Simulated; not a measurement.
# Te2Mo: what changed settings do

The task: vary one input for Te2Mo at random, run each variation, and where one fails, undo its changes one group at a time.

Program: an electronic-structure code. Level of theory: DFT PBE, scalar-relativistic, plane waves, PAW for the reference; the trials change it, as their inputs show. These are calculated values, not measurements.

5 further runs of the same task are left out: 1 for a known fault of the program, 1 that didn't finish, 3 set aside as unsound or not needed.

## (1) The system as given

Symmetry: P-6m2, No. 187, hexagonal system. The conventional cell has a = 3.560 Å, b = 3.560 Å, c = 17.524 Å, α = 90.00°, β = 90.00°, γ = 120.00°. Te (site symmetry 3m) is surrounded by 3 Mo at 2.73 Å. Around Mo (site symmetry -6m2) lie 6 Te at 2.73 Å.

Coordinates:

```
Te Mo
1.0
     3.56023    0.00000    0.00000
    -1.78012    3.08325    0.00000
     0.00000    0.00000   17.52406
Te Mo
2 1
Direct
  0.33333 0.66667 0.89786
  0.33333 0.66667 0.10214
  0.00000 0.00000 0.00000
```

The structure comes from the Materials Project (structure only); it is used as listed.

## (2) The reference input

input.yaml

```yaml
crystal:
  lattice:
    - [3.560232814, 0.0, 0.0]
    - [-1.780116407, 3.0832520603, 0.0]
    - [0.0, 0.0, 17.52405782]
  atoms:
    - { symbol: Te, position: [0.33333333, 0.66666667, 0.89785545] }
    - { symbol: Te, position: [0.33333333, 0.66666667, 0.10214455] }
    - { symbol: Mo, position: [0.0, 0.0, 0.0] }
basis:
  ecutwfc: 420
kpoints:
  mp_grid: { grid: [6, 6, 1] }
hamiltonian:
  xc: pbe
scf:
  occupations: { method: gaussian, width: 0.1 }
output:
  forces: true
  stress: true
  eigenvalues: true
```

Its results, from an earlier run: -6305.5747 eV/atom at zero smearing, pressure 0.32 GPa, largest force 0.222 eV/Å, gap on the mesh 1.05 eV, in 7 SCF cycles and 5.3 s.

These settings were drawn at random to show what each does; none of the numbers is a converged property of the crystal. Energies are extrapolated to zero smearing. Many trials also carry a cap on SCF cycles, which stays when other changes are undone.

## (3) Trial 1

input.yaml

```yaml
crystal:
  lattice:
    - [3.560232814, 0.0, 0.0]
    - [-1.780116407, 3.0832520603, 0.0]
    - [0.0, 0.0, 17.52405782]
  atoms:
    - { symbol: Te, position: [0.3333333333, 0.6666666667, 0.89785545] }
    - { symbol: Te, position: [0.3333333333, 0.6666666667, 0.10214455] }
    - { symbol: Mo, position: [0.0, 0.0, 0.0] }
basis:
  ecutwfc: 420
kpoints:
  mp_grid: { grid: [6, 6, 1] }
hamiltonian:
  xc: pbesol
scf:
  occupations: { method: gaussian, width: 0.1 }
  algorithm: direct_min
  max_iter: 84
output:
  forces: true
  stress: true
  eigenvalues: true
```

The run is started by

```bash
dft run input.yaml --threads 1 --pin off --max-ram 1331MiB --backend cpu --events-out ev --progress --plain --runs-dir out
```

Output, cut to the lines that bear on the results:

```text
Warning: RAYON_NUM_THREADS=1 ignored (pool sized by the plan → 1); use --threads N
[...]
Pseudopotentials: kind: paw
Pseudopotential: Te, paw, valence charge 16, recommended cutoff 420 eV (normal), Te.paw
Pseudopotential: Mo, paw, valence charge 14, recommended cutoff 420 eV (normal), Mo.paw
Functional definition: PBEsol
[...]
Crystal: 3 atoms, lattice volume = 192.363 Å³
Basis set: ecut = 420 eV, 3701 PW (Γ), exchange–correlation on 48×48×240 points (8 copies of the dense FFT grid, shifted against one another)
Bands: 28, of which v1, the nominal top of the filled ones, is band 23 counted from 1 (22 counted from 0)
Symmetry: 12 space group operations
Space group: P-6m2 (ITA 187), of the structure as read, at distance tolerance 5.8e-5 Å
k-points: 7 of 36 (time reversal used)
[...]
SCF iter   1: F=—  HF=-18701.238657 eV  |F-HF|=—  |Δ(HF+E_count)|=         —  Δρ=3.50e-3  dr2=1.25e-2  ethr=1.77e-3  ⟨swp⟩=8.6  Hψ=779  notcnv=0
[...]
SCF iter   6: F=-18701.244711 eV  HF=-18701.244711 eV  |F-HF|=4.42e-9  |Δ(HF+E_count)|=   3.90e-8  Δρ=1.08e-6  dr2=4.48e-9  ethr=2.21e-10  ⟨swp⟩=4.0  Hψ=499  notcnv=0
the search or the solves at the SCF's close seem to have found levels that the self-consistency loop had missed (the run counts 1). By its estimate they hold under 1e-12 electrons; where the run keeps them, the occupations were computed again with them
[...]
SCF converged after 6 iterations
Stability not checked: this state was not tested for a lower state beside it, because a direct minimisation reached the state, and no test of it is asked (direct_minimisation; see scf.lower_state_search)
Free energy (F): -18701.244711 eV
[...]
E sigma→0 (E₀):  -18701.244711 eV
Fermi energy:    2.216600 eV
[...]
--- Forces (eV/Å), atoms counted from 1 ---
  atom   1  Te    -0.00000000    -0.00000000     0.16990753
  atom   2  Te    -0.00000000    -0.00000000    -0.16990753
  atom   3  Mo     0.00000000     0.00000000     0.00000000
[...]
--- Stress (GPa, compression-positive) ---
       -1.354398      -0.000000       0.000000
       -0.000000      -1.354398       0.000000
        0.000000       0.000000      -0.506709
  P = ⅓ Tr σ = -1.0718 GPa (-10.718 kbar)
--- Band table (eV; the first three rows and the last of 7) ---
[...]
```

Run time: 18 s. Hardware: 1 thread of an x86-64 CPU, shared host; peak memory 0.4 GiB.

The run converges in 6 SCF iterations on 7 irreducible k-points: pressure -1.07 GPa, largest force 0.170 eV/Å, gap between the k-points 1.05 eV.

## (4) Trial 2

input.yaml

```yaml
crystal:
  lattice:
    - [3.740799187, 0.0, 0.0]
    - [-1.8703995935, 3.2396271264, 0.0]
    - [0.0, 0.0, 18.412835528]
  atoms:
    - { symbol: Te, position: [0.3333333333, 0.6666666667, 0.89785545] }
    - { symbol: Te, position: [0.3333333333, 0.6666666667, 0.10214455] }
    - { symbol: Mo, position: [0.0, 0.0, 0.0] }
basis:
  ecutwfc: 420
kpoints:
  mp_grid: { grid: [6, 6, 1] }
hamiltonian:
  xc: pbe
scf:
  occupations: { method: gaussian, width: 0.1 }
output:
  forces: true
  stress: true
  eigenvalues: true
```

The run is started by

```bash
dft run input.yaml --threads 1 --pin off --max-ram 1331MiB --backend cpu --events-out ev --progress --plain --runs-dir out
```

Output, cut to the lines that bear on the results:

```text
[...]
SCF converged after 8 iterations
Free energy (F): -18916.342121 eV
[...]
E sigma→0 (E₀):  -18916.342121 eV
Fermi energy:    1.334209 eV
[...]
--- Forces (eV/Å), atoms counted from 1 ---
  atom   1  Te    -0.00000000    -0.00000000     1.47050289
  atom   2  Te     0.00000000    -0.00000000    -1.47050289
  atom   3  Mo     0.00000000     0.00000000     0.00000000
[...]
--- Stress (GPa, compression-positive) ---
       -3.565796      -0.000000       0.000000
       -0.000000      -3.565796       0.000000
        0.000000       0.000000      -3.971685
  P = ⅓ Tr σ = -3.7011 GPa (-37.011 kbar)
--- Band table (eV; the first three rows and the last of 7) ---
[...]
```

Run time: 8.4 s. Hardware: 1 thread of an x86-64 CPU, shared host; peak memory 0.41 GiB.

The run converges in 8 SCF iterations on 7 irreducible k-points: energy 127 meV per atom above the reference, pressure -3.70 GPa, largest force 1.471 eV/Å, gap between the k-points 0.84 eV.

## (5) Trial 3

input.yaml

```yaml
crystal:
  lattice:
    - [3.560232814, 0.0, 0.0]
    - [-1.780116407, 3.0832520603, 0.0]
    - [0.0, 0.0, 17.52405782]
  atoms:
    - { symbol: Te, position: [0.3333333333, 0.6666666667, 0.89785545] }
    - { symbol: Te, position: [0.3333333333, 0.6666666667, 0.10214455] }
    - { symbol: Mo, position: [0.0, 0.0, 0.0] }
basis:
  ecutwfc: "13 Ha"
kpoints:
  mp_grid: { kspacing: 0.36 }
hamiltonian:
  xc: pbe
scf:
  occupations: { method: tetrahedron, width: 0.05 }
  max_iter: 62
output:
  forces: true
  stress: true
  eigenvalues: true
accuracy: low
```

The run is started by

```bash
dft run input.yaml --threads 1 --pin off --max-ram 1331MiB --backend cpu --events-out ev --progress --plain --runs-dir out
```

Output, cut to the lines that bear on the results:

```text
Warning: output.forces, output.stress, relax.cell or npt_langevin: where a Kohn–Sham band that disperses or a degenerate level is filled in part under the method tetrahedron, the forces or the stress that this run publishes need not agree with its energy (scf.occupations.method in the [...]
Warning: scf.occupations.width is set but nothing reads it: it is the width of a smearing, and this deck's scf.occupations.method fills the bands without one; leave width out of the next deck (a restart compares it), or set method to a smearing (fermi_dirac, gaussian, methfessel_paxton, cold)
Warning: basis.ecutwfc = 353.74802119784397 eV is below the records' recommended 420 eV, and the density's cutoff is lower with it unless basis.ecutrho_ratio is high enough to keep the records' density cutoff: compare with a run at a higher cutoff
Warning: RAYON_NUM_THREADS=1 ignored (pool sized by the plan → 1); use --threads N
band count auto-derived: 29 (N_el = 46.0; filled up to band 23; 28 by the electrons, moments and atoms)
[...]
Pseudopotentials: kind: paw
Pseudopotential: Te, paw, valence charge 16, recommended cutoff 420 eV (normal), Te.paw
Pseudopotential: Mo, paw, valence charge 14, recommended cutoff 420 eV (normal), Mo.paw
Functional definition: PBE
[...]
Bands: 29, of which v1, the nominal top of the filled ones, is band 23 counted from 1 (22 counted from 0)
Symmetry: 12 space group operations
Space group: P-6m2 (ITA 187), of the structure as read, at distance tolerance 5.8e-5 Å
k-points: 7 of 36 (time reversal used)
[...]
SCF iter   1: F=—  HF=-18916.710453 eV  |F-HF|=—  |Δ(HF+E_count)|=         —  Δρ=3.00e-3  dr2=6.16e-3  ethr=1.77e-3  ⟨swp⟩=9.0  Hψ=1013  notcnv=0
[...]
SCF iter   7: F=-18916.717702 eV  HF=-18916.717702 eV  |F-HF|=1.91e-9  |Δ(HF+E_count)|=   5.18e-7  Δρ=4.06e-6  dr2=5.35e-8  ethr=2.17e-10  ⟨swp⟩=9.1  Hψ=827  notcnv=0
[...]
SCF converged after 7 iterations
Stability not checked: this state was not tested for a lower state beside it, because cold or Methfessel-Paxton smearing, or corrected tetrahedra, fill the levels in a way that the test cannot read (fill_not_monotonic; see scf.lower_state_search)
Free energy (F): -18916.717702 eV
[...]
E sigma→0 (E₀):  -18916.717702 eV
Fermi energy:    1.795446 eV
[...]
--- Forces (eV/Å), atoms counted from 1 ---
  atom   1  Te    -0.00000000    -0.00000000    -0.22196929
  atom   2  Te     0.00000000    -0.00000000     0.22196929
  atom   3  Mo     0.00000000     0.00000000     0.00000000
[...]
--- Stress (GPa, compression-positive) ---
        0.148785       0.000000       0.000000
       -0.000000       0.148785       0.000000
        0.000000       0.000000       0.660870
  P = ⅓ Tr σ = 0.3195 GPa (3.195 kbar)
--- Band table (eV; the first three rows and the last of 7) ---
[...]
```

Wall time 4.8 s (1 thread of an x86-64 CPU, shared host); peak memory 0.36 GiB.

The run converges in 7 SCF iterations on 7 irreducible k-points: energy 2.09 meV per atom above the reference, pressure 0.32 GPa, largest force 0.222 eV/Å, gap between the k-points 1.05 eV. It warns that the cutoff lies under the recommended one; that forces and stress under tetrahedra may miss the energy's slope.

## (6) Trial 4

input.yaml

```yaml
crystal:
  lattice:
    - [3.560232814, 0.0, 0.0]
    - [-1.780116407, 3.0832520603, 0.0]
    - [0.0, 0.0, 17.52405782]
  atoms:
    - { symbol: Te, position: [0.3333333333, 0.6666666667, 0.89785545] }
    - { symbol: Te, position: [0.3333333333, 0.6666666667, 0.10214455] }
    - { symbol: Mo, position: [0.0, 0.0, 0.0] }
basis:
  ecutwfc: 420
kpoints:
  mp_grid: { grid: [3, 3, 1] }
hamiltonian:
  xc: pbesol
scf:
  occupations: { method: gaussian }
  mixing: { algorithm: anderson, ndim: 3, preconditioner: kerker_dos }
  max_iter: 54
output:
  forces: true
  stress: true
  eigenvalues: true
```

The run is started by

```bash
dft run input.yaml --threads 1 --pin off --max-ram 1331MiB --backend cpu --events-out ev --progress --plain --runs-dir out
```

Output:

```text
[... 33 lines left out ...]
SCF 1 converged in 8 iterations: F = -18701.367751 eV  dr2 = 6.49e-8
SCF converged after 8 iterations
Stability not checked: this state was not tested for a lower state beside it, because the mixer in use, unlike msr1, does not test its closes by its own steps (another_mixer; see scf.mixing.algorithm and scf.lower_state_search)
Free energy (F): -18701.367751 eV
Harris-Foulkes:  -18701.367751 eV  (|F-HF|=2.57e-8)
Internal energy: -18701.367751 eV  (E = F + TS)
E sigma→0 (E₀):  -18701.367751 eV
Fermi energy:    2.337442 eV
--- Per-component energies (eV) ---
  E_band       = -1054.513705
  E_kinetic    = 803.832942
  E_local      = -27267.971366  (includes V_loc(G=0)·N_el)
  E_nonlocal   = -469.467682
  E_hartree    = 13611.516438
  E_xc         = -429.136718
  E_vxc        = -436.791350  (∫ρ·V_xc dr)
  E_paw        = -12314.338927  (= ΣΔE_a)
  E_vpaw       = -907.161647  (= ΣTr[D̂ρ^β])
  E_aug_tail   = -0.000320  (compensation charges beyond the density's cutoff)
  E_ewald      = 7363.238951
  E_core_change = 0.958930  (= ΣΔE_core)
  E_smearing   = -0.000000  (= −TS)
  E_closure    = -0.000000  (closes the sum)
  Σ components = -18701.367751   (vs F -18701.367751, Δ=0.00e0)
--- Forces (eV/Å), atoms counted from 1 ---
  atom   1  Te     0.00000000    -0.00000000     0.35083512
  atom   2  Te     0.00000000    -0.00000000    -0.35083512
  atom   3  Mo     0.00000000     0.00000000     0.00000000
  max |Σ_I F_I| component: 5.55e-17 eV/Å
--- Stress (GPa, compression-positive) ---
       -1.448995       0.000000       0.000000
        0.000000      -1.448995       0.000000
        0.000000       0.000000      -1.046259
  P = ⅓ Tr σ = -1.3147 GPa (-13.147 kbar)
--- Band table (eV) ---
  k-point 0: bands = ["-58.7024", "-34.7448", "-34.7448", "-34.7347", "-34.7347", "-34.6739", "-34.6739", "-34.6634", "-34.6634", "-34.6504", "-34.6407", "-32.9600", "-32.7175", "-32.7175", "-10.8658", "-9.9064", "-3.1924", "0.0663", "0.1307", "0.1307", "0.8674", "0.8674", "1.3482", "4.7664", "4.7664", "5.0762", "5.0762"]
  k-point 1: bands = ["-58.6966", "-34.7479", "-34.7373", "-34.7286", "-34.7208", "-34.6798", "-34.6798", "-34.6760", "-34.6647", "-34.6448", "-34.6328", "-32.9130", "-32.8133", "-32.7353", "-9.5896", "-9.0407", "-2.6788", "-1.9144", "-1.7554", "-0.2684", "0.3293", "0.8496", "1.0416", "3.2888", "3.5388", "4.4231", "5.3670"]
  k-point 2: bands = ["-58.6936", "-34.7475", "-34.7280", "-34.7241", "-34.7236", "-34.6916", "-34.6815", "-34.6686", "-34.6684", "-34.6436", "-34.6295", "-32.8898", "-32.8226", "-32.7825", "-8.6620", "-8.4180", "-2.7410", "-2.6271", "-2.0497", "-1.2073", "-1.1747", "0.0611", "1.8388", "2.8361", "3.6965", "4.3714", "5.8217"]
```

Wall time 4 s (1 thread of an x86-64 CPU, shared host); peak memory 0.37 GiB.

The run converges in 8 SCF iterations on 3 irreducible k-points: pressure -1.31 GPa, largest force 0.351 eV/Å, gap between the k-points 1.00 eV.

## (7) Trial 5

input.yaml

```yaml
crystal:
  lattice:
    - [-1.780116407, 3.0832520603, 0.0]
    - [3.560232814, 0.0, 0.0]
    - [0.0, 0.0, 17.52405782]
  atoms:
    - { symbol: Te, position: [0.6666666667, 0.3333333333, 0.89785545] }
    - { symbol: Te, position: [0.6666666667, 0.3333333333, 0.10214455] }
    - { symbol: Mo, position: [0.0, 0.0, 0.0] }
basis:
  ecutwfc: "0.4 keV"
kpoints:
  mp_grid: { grid: [3, 3, 1] }
hamiltonian:
  xc: pbe
scf:
  occupations: { method: gaussian, width: 0.1 }
  max_iter: 30
  convergence: { dr2_threshold: "1e-4 eV" }
output:
  forces: true
  stress: true
  eigenvalues: true
  optics: { e_range: [0, 10], sigma: 0.2 }
```

The run is started by

```bash
dft run input.yaml --threads 1 --pin off --max-ram 1331MiB --backend cpu --events-out ev --progress --plain --runs-dir out
```

Output:

```text
Error: YAML parse error: error: line 11 column 12: unknown unit factor `keV`
  --> <input>:11:12
   |
 9 |     - { symbol: Mo, position: [0.0, 0.0, 0.0] }
10 | basis:
11 |   ecutwfc: "0.4 keV"
   |            ^ unknown unit factor `keV`
12 | kpoints:
13 |   mp_grid: { grid: [3, 3, 1] }
   |
```

Wall time 0.02 s (1 thread, shared host); peak memory 0.05 GiB.

The program refuses the input.

[end of part 1 of 2]
